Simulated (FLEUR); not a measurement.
Crystal: CaPb.

```
Pb Ca
1.0
     3.56664    0.00000    0.00000
     0.00000    3.56664    0.00000
     0.00000    0.00000    4.62751
Pb Ca
1 1
Direct
  0.50000 0.50000 0.50000
  0.00000 0.00000 0.00000
```

The cell comes from a database or a generator and needn't be the stable form of this composition.

```yaml
Program: FLEUR MaX-R8.1 (later development tree)
Task: single point
Functional: PBE
Potentials_or_basis: all-electron
Basis: FLAPW
Kmax: 4.1 1/bohr
k_mesh: 8 × 8 × 6
Occupations: fermi-dirac, width 0.05 eV
Spin: no spin polarisation
Gmax: 12.7 1/bohr
Muffin-tin_radii: Pb 2.66, Ca 2.66 bohr
lmax: Pb 11, Ca 11
Local_orbitals_a_species: Pb 5, Ca 5
Max_iterations: 60
Mixing_factor: 0.05
Mixer: Anderson
Mixer_history: 15
Density_convergence: 1e-05 me/bohr^3
```

On this cell: largest force under 0.003 eV/Å; band gap on the k mesh none (metal or under the smearing width).

The same run follows on a disturbed copy (atoms moved at random, drawn with an rms of 0.05 Å):

```
Pb Ca
1.0
     3.56664    0.00000    0.00000
     0.00000    3.56664    0.00000
     0.00000    0.00000    4.62751
Pb Ca
1 1
Direct
  0.50443 0.50229 0.50291
  0.01138 0.99508 0.00090
```

Question: What does the disturbed cell give?

Answer: The energy (extrapolated to zero smearing) moves by +0.6 meV/atom; largest force 0.068 eV/Å; band gap on the k mesh none (metal or under the smearing width).

Forces in eV/Å, atoms in the order of the input:
```
Pb   0.042 -0.044 -0.030
Ca  -0.042  0.044  0.030
```

Time and hardware: of two timed runs behind this (PBE single point; inputs of 2 atoms), the shorter needed 2 min of wall time and the longer 18 min, on one thread of Intel Xeon Platinum 8488C (Sapphire Rapids). Launch command: `inpgen -f crystal.txt -profile fastHighL; fleur_MPI`. The hosts were shared, so the times are rough.
